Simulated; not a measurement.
# CO2: a point defect seen from the nuclei (O vacancy), part 3 of 3

Wanted: the field gradients around O vacancy in CO2, cell charge +2, before and after the neighbours move. The cell is a supercell built from a computed entry of the Materials Project. Planned: a single point, then a relaxation, then a check of lower_state_search.

DFT, PBE, plane-wave PAW, default files, scalar-relativistic, as far as a step names no other. The steps go on from the part before.

**4. Trying other settings (scf.lower_state_search = light)**

input.yaml reads:

```yaml
crystal:
  lattice:
    - [-5.069311, 5.069311, 7.232025]
    - [5.069311, -5.069311, 7.232025]
    - [5.069311, 5.069311, -7.232025]
  atoms:
    - { symbol: C, position: [0.380604, 0.869396, 0.5] }
    - { symbol: C, position: [0.880604, 0.369396, 0.5] }
    - { symbol: C, position: [0.880604, 0.869396, 0.0] }
    - { symbol: C, position: [0.380604, 0.369396, 0.0] }
    - { symbol: C, position: [0.619396, 0.130604, 0.5] }
    - { symbol: C, position: [0.119396, 0.630604, 0.5] }
    - { symbol: C, position: [0.119396, 0.130604, 0.0] }
    - { symbol: C, position: [0.619396, 0.630604, 0.0] }
    - { symbol: C, position: [0.505604, 0.505604, 0.511208] }
    - { symbol: C, position: [0.005604, 0.005604, 0.511208] }
    - { symbol: C, position: [0.005604, 0.505604, 0.011208] }
    - { symbol: C, position: [0.505604, 0.005604, 0.011208] }
    - { symbol: C, position: [0.244396, 0.244396, 0.488792] }
    - { symbol: C, position: [0.744396, 0.744396, 0.488792] }
    - { symbol: C, position: [0.744396, 0.244396, 0.988792] }
    - { symbol: C, position: [0.244396, 0.744396, 0.988792] }
    - { symbol: O, position: [0.920139, 0.0838285, 0.5112965] }
    - { symbol: O, position: [0.920139, 0.5838285, 0.0112965] }
    - { symbol: O, position: [0.420139, 0.0838285, 0.0112965] }
    - { symbol: O, position: [0.822532, 0.6588425, 0.4887035] }
    - { symbol: O, position: [0.322532, 0.1588425, 0.4887035] }
    - { symbol: O, position: [0.322532, 0.6588425, 0.9887035] }
    - { symbol: O, position: [0.822532, 0.1588425, 0.9887035] }
    - { symbol: O, position: [0.5338425, 0.545139, 0.8363105] }
    - { symbol: O, position: [0.0338425, 0.045139, 0.8363105] }
    - { symbol: O, position: [0.0338425, 0.545139, 0.3363105] }
    - { symbol: O, position: [0.5338425, 0.045139, 0.3363105] }
    - { symbol: O, position: [0.4588285, 0.447532, 0.1636895] }
    - { symbol: O, position: [0.9588285, 0.947532, 0.1636895] }
    - { symbol: O, position: [0.9588285, 0.447532, 0.6636895] }
    - { symbol: O, position: [0.4588285, 0.947532, 0.6636895] }
    - { symbol: O, position: [0.1661715, 0.329861, 0.4887035] }
    - { symbol: O, position: [0.6661715, 0.829861, 0.4887035] }
    - { symbol: O, position: [0.6661715, 0.329861, 0.9887035] }
    - { symbol: O, position: [0.1661715, 0.829861, 0.9887035] }
    - { symbol: O, position: [0.5911575, 0.427468, 0.5112965] }
    - { symbol: O, position: [0.0911575, 0.927468, 0.5112965] }
    - { symbol: O, position: [0.0911575, 0.427468, 0.0112965] }
    - { symbol: O, position: [0.5911575, 0.927468, 0.0112965] }
    - { symbol: O, position: [0.802468, 0.7911715, 0.8363105] }
    - { symbol: O, position: [0.302468, 0.2911715, 0.8363105] }
    - { symbol: O, position: [0.302468, 0.7911715, 0.3363105] }
    - { symbol: O, position: [0.802468, 0.2911715, 0.3363105] }
    - { symbol: O, position: [0.204861, 0.2161575, 0.1636895] }
    - { symbol: O, position: [0.704861, 0.7161575, 0.1636895] }
    - { symbol: O, position: [0.704861, 0.2161575, 0.6636895] }
    - { symbol: O, position: [0.204861, 0.7161575, 0.6636895] }
total_charge: 2
kpoints:
  mp_grid: { grid: [2, 2, 3] }
scf:
  occupations: { method: fermi_dirac, width: 0.01 }
  lower_state_search: light
hamiltonian:
  xc: pbe
  pseudopotentials: { kind: paw }
output:
  forces: true
  stress: true
  populations: true
  efg: { quadrupole_moments_barn: { O: -0.02558 }, contact_densities: true }
```

On the command line:

```sh
$ dft run input.yaml --threads 1 --pin off --max-ram 3072MiB --backend cpu --events-out ev --progress --plain --runs-dir out
```

Output:

```text
Warning: RAYON_NUM_THREADS=1 ignored (pool sized by the plan → 1); use --threads N
Engine: dft, x86_64-unknown-linux-gnu
Pseudopotentials: kind: paw
Pseudopotential: C, paw, valence charge 4, recommended cutoff 420 eV (normal), C.paw
Pseudopotential: O, paw, valence charge 6, recommended cutoff 420 eV (normal), O.paw
Functional definition: PBE
  parameter kappa = 0.804
  parameter beta = 0.06672455060314922
  exchange = pbe_x(kappa = kappa, mu = beta*pi^2/3)
  correlation = pbe_c(beta = beta)
Crystal: 47 atoms, lattice volume = 743.392 Å³
Basis set: ecut = 420 eV, 14453 PW (Γ), exchange–correlation on 144×144×144 points (8 copies of the dense FFT grid, shifted against one another)
Bands: 171, of which v1, the nominal top of the filled ones, is band 124 counted from 1 (123 counted from 0)
Symmetry: 1 space group operations
Space group: P1 (ITA 1), of the structure as read, at distance tolerance 9.1e-5 Å
k-points: 8 of 12 (time reversal used)
Non-local potential: C, projectors of the file, l = 0: 2, l = 1: 2, l = 2: 1
Non-local potential: O, projectors of the file, l = 0: 2, l = 1: 2, l = 2: 1
PAW form: soft (Blöchl's): semilocal exchange-correlation on the pseudo side does not see the compensation charge
PAW one-centre angular grid: C, 110 points (default); XC on 64 Gauss nodes
PAW one-centre angular grid: O, 110 points (default); XC on 64 Gauss nodes
Initial density: superposition of atomic densities (neutral atoms scaled as one to the charged cell's electrons: chi_scale 0, normalization atom), corrected by the library's trained network
Initial wavefunctions: pseudopotential atomic-orbital guess
Functional: x = pbe(κ = 0.804, μ = 0.2195149727645171), c = pbe(β = 0.06672455060314922)
SCF iter   1: F=—  HF=-21584.756821 eV  |F-HF|=—  |Δ(HF+E_count)|=         —  Δρ=3.53e-2  dr2=1.89e1  ethr=1.77e-3  ⟨swp⟩=6.1  Hψ=5814  notcnv=0  defer=36
preconditioner: auto → Resta (q_TF=auto, 2.272 Å⁻¹)  ε∞=2.9  [insulator: Δε(μ)=0.139 eV  Ē_g=15.589 eV  σ=0.010 eV  W_gap=1.00  n_scr=152 (ndim 8)  ℏωp=21.4 eV  f_vac=0.224  D(μ)=0.09/eV (n_scr^D=0)  ε∞_Penn≈2.9]
SCF iter   2: F=—  HF=-21586.973315 eV  |F-HF|=—  |Δ(HF+E_count)|=    2.22e0  Δρ=3.21e-2  dr2=1.16e1  ethr=1.77e-3  ⟨swp⟩=3.0  Hψ=3246  notcnv=0  defer=335
preconditioner: auto → LDOS  [metal: Δε(μ)=0.021 eV  Ē_g=15.450 eV  σ=0.010 eV  W_gap=0.47  n_scr=152 (ndim 8)  ℏωp=21.4 eV  f_vac=0.226  D(μ)=22.25/eV (n_scr^D=168)  β→1.0]
SCF iter   3: F=—  HF=-21585.732715 eV  |F-HF|=—  |Δ(HF+E_count)|=    1.24e0  Δρ=1.82e-2  dr2=3.22e0  ethr=1.77e-3  ⟨swp⟩=3.0  Hψ=2640  notcnv=0  defer=325
SCF iter   4: F=—  HF=-21585.081415 eV  |F-HF|=—  |Δ(HF+E_count)|=   6.51e-1  Δρ=1.18e-2  dr2=2.07e0  ethr=1.30e-3  ⟨swp⟩=3.0  Hψ=2633  notcnv=0  defer=319
SCF iter   5: F=—  HF=-21584.686457 eV  |F-HF|=—  |Δ(HF+E_count)|=   3.95e-1  Δρ=7.88e-3  dr2=1.00e0  ethr=8.36e-4  ⟨swp⟩=2.0  Hψ=2355  notcnv=0  defer=317
SCF iter   6: F=—  HF=-21584.332774 eV  |F-HF|=—  |Δ(HF+E_count)|=   3.54e-1  Δρ=4.34e-3  dr2=3.12e-1  ethr=4.04e-4  ⟨swp⟩=3.0  Hψ=2398  notcnv=0  defer=313
SCF iter   7: F=—  HF=-21585.550618 eV  |F-HF|=—  |Δ(HF+E_count)|=    1.22e0  Δρ=3.64e-2  dr2=2.27e1  ethr=1.26e-4  ⟨swp⟩=3.0  Hψ=2415  notcnv=0  defer=316  recentre
SCF iter   8: F=—  HF=-21584.253459 eV  |F-HF|=—  |Δ(HF+E_count)|=    1.30e0  Δρ=1.26e-2  dr2=2.45e0  ethr=1.26e-4  ⟨swp⟩=3.0  Hψ=1892  notcnv=0  defer=336
SCF iter   9: F=—  HF=-21584.386732 eV  |F-HF|=—  |Δ(HF+E_count)|=   1.33e-1  Δρ=5.02e-3  dr2=4.04e-1  ethr=1.26e-4  ⟨swp⟩=3.0  Hψ=2904  notcnv=0  defer=313
SCF iter  10: F=—  HF=-21584.312867 eV  |F-HF|=—  |Δ(HF+E_count)|=   7.39e-2  Δρ=3.92e-3  dr2=2.54e-1  ethr=1.26e-4  ⟨swp⟩=2.0  Hψ=1839  notcnv=0  defer=313
[... 13 lines left out ...]
SCF iter  24: F=—  HF=-21584.226542 eV  |F-HF|=—  |Δ(HF+E_count)|=   3.99e-4  Δρ=2.14e-4  dr2=4.82e-4  ethr=5.22e-6  ⟨swp⟩=1.0  Hψ=1054  notcnv=0  defer=314
SCF iter  25: F=—  HF=-21584.226525 eV  |F-HF|=—  |Δ(HF+E_count)|=   1.70e-5  Δρ=1.36e-4  dr2=1.76e-4  ethr=1.94e-7  ⟨swp⟩=2.0  Hψ=1063  notcnv=0  defer=314
SCF iter  26: F=—  HF=-21584.226914 eV  |F-HF|=—  |Δ(HF+E_count)|=   3.89e-4  Δρ=1.15e-3  dr2=2.12e-2  ethr=7.11e-8  ⟨swp⟩=2.0  Hψ=1928  notcnv=0  defer=314  recentre
SCF iter  27: F=—  HF=-21584.227379 eV  |F-HF|=—  |Δ(HF+E_count)|=   4.65e-4  Δρ=1.21e-3  dr2=2.34e-2  ethr=7.11e-8  ⟨swp⟩=2.9  Hψ=2479  notcnv=0  defer=314
SCF iter  28: F=—  HF=-21584.226634 eV  |F-HF|=—  |Δ(HF+E_count)|=   7.45e-4  Δρ=5.54e-4  dr2=4.89e-3  ethr=7.11e-8  ⟨swp⟩=2.0  Hψ=1925  notcnv=0  defer=314
SCF iter  29: F=—  HF=-21584.226513 eV  |F-HF|=—  |Δ(HF+E_count)|=   1.21e-4  Δρ=2.55e-4  dr2=1.04e-3  ethr=7.11e-8  ⟨swp⟩=2.0  Hψ=1796  notcnv=0  defer=314
SCF iter  30: F=—  HF=-21584.226503 eV  |F-HF|=—  |Δ(HF+E_count)|=   9.65e-6  Δρ=2.92e-5  dr2=1.33e-5  ethr=7.11e-8  ⟨swp⟩=1.0  Hψ=1054  notcnv=0  defer=314
SCF iter  31: F=—  HF=-21584.226316 eV  |F-HF|=—  |Δ(HF+E_count)|=   1.87e-4  Δρ=2.76e-5  dr2=1.21e-5  ethr=5.36e-9  ⟨swp⟩=2.0  Hψ=1483  notcnv=0  defer=314
SCF iter  32: F=—  HF=-21584.226316 eV  |F-HF|=—  |Δ(HF+E_count)|=   2.59e-7  Δρ=8.81e-6  dr2=1.21e-6  ethr=4.86e-9  ⟨swp⟩=1.0  Hψ=1054  notcnv=0  defer=314
SCF iter  33: F=-21584.226316 eV  HF=-21584.226316 eV  |F-HF|=5.77e-8  |Δ(HF+E_count)|=   3.32e-8  Δρ=2.95e-6  dr2=7.53e-8  ethr=4.03e-11  ⟨swp⟩=11.2  Hψ=7301  notcnv=0
SCF 1 converged in 33 iterations: F = -21584.226316 eV  dr2 = 7.53e-8
SCF converged after 33 iterations
Free energy (F): -21584.226316 eV
Harris-Foulkes:  -21584.226316 eV  (|F-HF|=5.77e-8)
Internal energy: -21584.210179 eV  (E = F + TS)
E sigma→0 (E₀):  -21584.218248 eV
Entropy (-TS):   -0.016136 eV (-0.343 meV/atom)
Fermi energy:    -2.781554 eV
--- Per-component energies (eV) ---
[... 15 lines left out ...]
--- Forces (eV/Å), atoms counted from 1 ---
  atom   1  C     -0.02312489    -0.01351068     0.00999358
  atom   2  C     -0.03404929     0.00320062     0.01562418
  atom   3  C     -0.02838410    -0.05553818     0.00056322
  atom   4  C      0.05633366     0.03213930    -0.00076053
  atom   5  C     -0.03646922    -0.00005579    -0.02560680
  atom   6  C     -0.00694043    -0.01252981    -0.00688983
[... 41 lines left out ...]
  max |Σ_I F_I| component: 7.10e-5 eV/Å
--- Stress (GPa, compression-positive) ---
       -1.284220       0.450601       0.030031
        0.450600      -1.287933      -0.018188
        0.030033      -0.018190       1.451578
  P = ⅓ Tr σ = -0.3735 GPa (-3.735 kbar)
--- PAW observables at the nuclei: V_zz in 10²¹ V/m², potentials from the cell's mean, atoms counted from 1 ---
  atom   1  C  V_zz =    -2.860855   η = 0.0111   by run symmetry: allowed
            electrostatic potential = -403.828482 V   contact ρ = 869.038987 e/Å³
  atom   2  C  V_zz =    -2.861753   η = 0.0086   by run symmetry: allowed
            electrostatic potential = -403.824021 V   contact ρ = 869.038616 e/Å³
  atom   3  C  V_zz =    -2.861246   η = 0.0105   by run symmetry: allowed
            electrostatic potential = -403.826571 V   contact ρ = 869.045625 e/Å³
  atom   4  C  V_zz =    -2.862989   η = 0.0094   by run symmetry: allowed
            electrostatic potential = -403.827373 V   contact ρ = 869.047350 e/Å³
  atom   5  C  V_zz =    -2.861302   η = 0.0107   by run symmetry: allowed
            electrostatic potential = -403.828733 V   contact ρ = 869.038668 e/Å³
  atom   6  C  V_zz =    -2.861692   η = 0.0091   by run symmetry: allowed
            electrostatic potential = -403.821371 V   contact ρ = 869.039178 e/Å³
  atom   7  C  V_zz =    -2.862768   η = 0.0083   by run symmetry: allowed
            electrostatic potential = -403.825450 V   contact ρ = 869.047260 e/Å³
  atom   8  C  V_zz =    -2.860270   η = 0.0126   by run symmetry: allowed
            electrostatic potential = -403.822122 V   contact ρ = 869.045649 e/Å³
  atom   9  C  V_zz =    -8.255750   η = 0.0047   by run symmetry: allowed
            electrostatic potential = -405.738204 V   contact ρ = 875.340530 e/Å³
  atom  10  C  V_zz =    -2.861107   η = 0.0050   by run symmetry: allowed
            electrostatic potential = -403.804123 V   contact ρ = 869.037740 e/Å³
  atom  11  C  V_zz =    -2.861649   η = 0.0047   by run symmetry: allowed
            electrostatic potential = -403.807156 V   contact ρ = 869.038702 e/Å³
  atom  12  C  V_zz =    -2.861508   η = 0.0033   by run symmetry: allowed
            electrostatic potential = -403.804360 V   contact ρ = 869.038693 e/Å³
  atom  13  C  V_zz =    -2.863967   η = 0.0026   by run symmetry: allowed
            electrostatic potential = -403.815244 V   contact ρ = 869.036621 e/Å³
  atom  14  C  V_zz =    -2.863657   η = 0.0020   by run symmetry: allowed
            electrostatic potential = -403.818736 V   contact ρ = 869.036411 e/Å³
  atom  15  C  V_zz =    -2.861444   η = 0.0046   by run symmetry: allowed
            electrostatic potential = -403.821363 V   contact ρ = 869.037539 e/Å³
  atom  16  C  V_zz =    -2.861404   η = 0.0041   by run symmetry: allowed
            electrostatic potential = -403.820012 V   contact ρ = 869.037491 e/Å³
  atom  17  O  V_zz =    +6.566774   η = 0.3888   by run symmetry: allowed   C_q = -4.0617 MHz
            electrostatic potential = -612.941532 V   contact ρ = 2160.006029 e/Å³
  atom  18  O  V_zz =    +6.570411   η = 0.3896   by run symmetry: allowed   C_q = -4.0639 MHz
            electrostatic potential = -612.947058 V   contact ρ = 2160.004800 e/Å³
  atom  19  O  V_zz =    +6.569520   η = 0.3961   by run symmetry: allowed   C_q = -4.0634 MHz
            electrostatic potential = -612.945242 V   contact ρ = 2160.007593 e/Å³
  atom  20  O  V_zz =    +6.566624   η = 0.4194   by run symmetry: allowed   C_q = -4.0616 MHz
            electrostatic potential = -612.958361 V   contact ρ = 2159.994340 e/Å³
  atom  21  O  V_zz =    +6.557678   η = 0.4237   by run symmetry: allowed   C_q = -4.0561 MHz
            electrostatic potential = -612.956631 V   contact ρ = 2160.003757 e/Å³
  atom  22  O  V_zz =    +6.589563   η = 0.3961   by run symmetry: allowed   C_q = -4.0758 MHz
            electrostatic potential = -612.964101 V   contact ρ = 2159.994912 e/Å³
  atom  23  O  V_zz =    +6.589861   η = 0.3917   by run symmetry: allowed   C_q = -4.0760 MHz
            electrostatic potential = -612.965481 V   contact ρ = 2159.994994 e/Å³
  atom  24  O  V_zz =    +6.434788   η = 0.1605   by run symmetry: allowed   C_q = -3.9801 MHz
            electrostatic potential = -612.964628 V   contact ρ = 2160.174242 e/Å³
  atom  25  O  V_zz =    +6.544114   η = 0.2766   by run symmetry: allowed   C_q = -4.0477 MHz
            electrostatic potential = -612.946271 V   contact ρ = 2160.004300 e/Å³
  atom  26  O  V_zz =    +6.647092   η = 0.3271   by run symmetry: allowed   C_q = -4.1114 MHz
            electrostatic potential = -612.970179 V   contact ρ = 2159.969907 e/Å³
  atom  27  O  V_zz =    +6.644965   η = 0.3376   by run symmetry: allowed   C_q = -4.1101 MHz
            electrostatic potential = -612.979391 V   contact ρ = 2159.966762 e/Å³
  atom  28  O  V_zz =    +6.439912   η = 0.3004   by run symmetry: allowed   C_q = -3.9832 MHz
            electrostatic potential = -612.973754 V   contact ρ = 2160.164074 e/Å³
  atom  29  O  V_zz =    +6.544044   η = 0.2829   by run symmetry: allowed   C_q = -4.0476 MHz
            electrostatic potential = -612.947499 V   contact ρ = 2160.002208 e/Å³
  atom  30  O  V_zz =    +6.628048   η = 0.3474   by run symmetry: allowed   C_q = -4.0996 MHz
            electrostatic potential = -612.967934 V   contact ρ = 2159.970419 e/Å³
  atom  31  O  V_zz =    +6.637814   η = 0.3310   by run symmetry: allowed   C_q = -4.1056 MHz
            electrostatic potential = -612.969983 V   contact ρ = 2159.962733 e/Å³
  atom  32  O  V_zz =    +6.547933   η = 0.4189   by run symmetry: allowed   C_q = -4.0500 MHz
            electrostatic potential = -612.955344 V   contact ρ = 2160.008969 e/Å³
  atom  33  O  V_zz =    +6.553699   η = 0.4205   by run symmetry: allowed   C_q = -4.0536 MHz
            electrostatic potential = -612.961919 V   contact ρ = 2160.010018 e/Å³
  atom  34  O  V_zz =    +6.592632   η = 0.3923   by run symmetry: allowed   C_q = -4.0777 MHz
            electrostatic potential = -612.963950 V   contact ρ = 2159.989628 e/Å³
  atom  35  O  V_zz =    +6.591892   η = 0.3965   by run symmetry: allowed   C_q = -4.0772 MHz
            electrostatic potential = -612.962443 V   contact ρ = 2159.990351 e/Å³
  atom  36  O  V_zz =    -3.823428   η = 0.1956   by run symmetry: allowed   C_q = +2.3649 MHz
            electrostatic potential = -612.661757 V   contact ρ = 2161.450415 e/Å³
  atom  37  O  V_zz =    +6.590629   η = 0.3689   by run symmetry: allowed   C_q = -4.0764 MHz
            electrostatic potential = -612.949785 V   contact ρ = 2159.997227 e/Å³
  atom  38  O  V_zz =    +6.571135   η = 0.3875   by run symmetry: allowed   C_q = -4.0644 MHz
            electrostatic potential = -612.949185 V   contact ρ = 2160.009206 e/Å³
  atom  39  O  V_zz =    +6.562545   η = 0.3996   by run symmetry: allowed   C_q = -4.0591 MHz
            electrostatic potential = -612.944374 V   contact ρ = 2160.012627 e/Å³
  atom  40  O  V_zz =    +6.435195   η = 0.2721   by run symmetry: allowed   C_q = -3.9803 MHz
            electrostatic potential = -612.972298 V   contact ρ = 2160.172395 e/Å³
  atom  41  O  V_zz =    +6.544953   η = 0.2982   by run symmetry: allowed   C_q = -4.0482 MHz
            electrostatic potential = -612.947895 V   contact ρ = 2160.002286 e/Å³
  atom  42  O  V_zz =    +6.657902   η = 0.3258   by run symmetry: allowed   C_q = -4.1181 MHz
            electrostatic potential = -612.978871 V   contact ρ = 2159.964922 e/Å³
  atom  43  O  V_zz =    +6.638099   η = 0.3380   by run symmetry: allowed   C_q = -4.1058 MHz
            electrostatic potential = -612.973864 V   contact ρ = 2159.969390 e/Å³
  atom  44  O  V_zz =    +6.443571   η = 0.2711   by run symmetry: allowed   C_q = -3.9855 MHz
            electrostatic potential = -612.970050 V   contact ρ = 2160.163232 e/Å³
  atom  45  O  V_zz =    +6.539167   η = 0.1860   by run symmetry: allowed   C_q = -4.0446 MHz
            electrostatic potential = -612.943379 V   contact ρ = 2160.006880 e/Å³
  atom  46  O  V_zz =    +6.630972   η = 0.3472   by run symmetry: allowed   C_q = -4.1014 MHz
            electrostatic potential = -612.972045 V   contact ρ = 2159.968314 e/Å³
  atom  47  O  V_zz =    +6.637327   η = 0.3305   by run symmetry: allowed   C_q = -4.1053 MHz
            electrostatic potential = -612.964975 V   contact ρ = 2159.965860 e/Å³
--- Band table (eV; the first three rows and the last of 8) ---
[... 4 lines left out ...]
--- Löwdin populations: 47 sites ---
  site symbol       q [e]
[... 47 lines left out ...]
  spilling = 0.014419 (of n_electrons = 248.000000)
```

Wall time 3.3 min (1 thread of Intel Xeon Platinum 8488C (Sapphire Rapids), shared host); peak memory 1.6 GiB.

State: no gap over 0.1 eV on the mesh, largest force 4.048 eV/Å, pressure -0.4 GPa.

What changed since step 2 (V_zz in 10²¹ V/m²; 9 of 46 rows, with the four largest changes of size):

```
site  atoms  V_zz, PBE  V_zz, lower_state_search light  η, PBE  η, lower_state_search light
  C9      9      -8.26                           -8.26    0.00                         0.00
 O36     36      -3.82                           -3.82    0.20                         0.20
  C1      1      -2.86                           -2.86    0.01                         0.01
  C6      6      -2.86                           -2.86    0.01                         0.01
 O24     24       6.43                            6.43    0.16                         0.16
 O31     31       6.64                            6.64    0.33                         0.33
 O44     44       6.44                            6.44    0.27                         0.27
 O47     47       6.64                            6.64    0.33                         0.33
 O40     40       6.44                            6.44    0.27                         0.27
```

The sizes of the gradients above 0.15 moved by less than 0.1 % at any site. The free energy stayed within 0.1 meV/atom.

**5. Simulated spectra, from step 3**

¹⁷O (I = 5/2, Q = -25.58 mb) at 7.05 T, Larmor frequency 40.7 MHz. Second-order quadrupolar shifts of the central transition; chemical shifts are not computed, so all sites share one zero.

```
site  count  C_Q (MHz)     η  ν_Q (MHz)  δ_QIS (ppm)
 O36      1       3.54  0.11      0.530        -45.4
 O47      1      -3.98  0.35      0.597        -59.6
 O26      2      -3.98  0.35      0.596        -59.5
 O42      1      -3.98  0.34      0.597        -59.6
 O24      1      -3.82  0.32      0.573        -54.7
 O40      1      -3.82  0.35      0.573        -55.1
```

¹⁷O central transition, under fast magic-angle spinning:

(kHz, intensity): (-6.1, 1), (-5.6, 6), (-5.2, 8), (-4.7, 9), (-4.3, 23), (-3.8, 43), (-3.3, 76), (-2.9, 85), (-2.4, 74), (-2.0, 77), (-1.5, 100), (-1.0, 83), (-0.6, 58), (-0.1, 3)

**6. Results**

What follows sums up all 3 parts.

```
                                                                 quantity                                                                                                         value
                                                           state (step 3)                                    no gap over 0.1 eV on the mesh, largest force 0.013 eV/Å, pressure 1.1 GPa
                                         V_zz by site, step 3 (10²¹ V/m²)                            C9 -8.53, O36 -5.72, C6 -2.88, C1 -2.88, O47 6.43, O26 6.43, O42 6.43, O24 6.18, …
                                              largest C_Q in size, step 3                                                                                          4.00 MHz, ¹⁷O at O27
                                     step 3 (ions relaxed) against step 2  3 % in the median, 49 % at the site that moves most (small gradients counted from 0.15; O36, -3.82 to -5.72)
step 4 (scf.lower_state_search = light) against step 2, before relaxation                                                                                   less than 0.1 % at any site
```

**Reading.** Site C9 (1 O at 1.13 Å) carries the largest gradient. The runs allow no spin. With states at the Fermi level, this mesh doesn't settle the gradients near the defect. Relaxing moved atoms by up to 0.48 Å and single gradients by up to 49 % at the worst site (3 % in the median) (gradients over 0.15 counted), so at some sites the starting positions were a poor guide. At 7.05 T the ¹⁷O line of the largest coupling listed spans about 5.6 kHz under magic-angle spinning and 16 kHz static, from the quadrupolar part alone (no shift anisotropy). The run isn't spin-polarised, and a state with spin may lie lower. The defect repeats with the cell of 47 atoms, so it feels its images: sites between two images don't show the values beside a lone defect, and zeros or small values of η there can come from the images' arrangement. C and O carry a gradient in the pure host already, so the values there aren't the defect's effect alone. A uniform background compensates the cell's charge. The defect cell has no gap above 0.1 eV on its mesh, so the values hang on the smearing and the k-mesh.
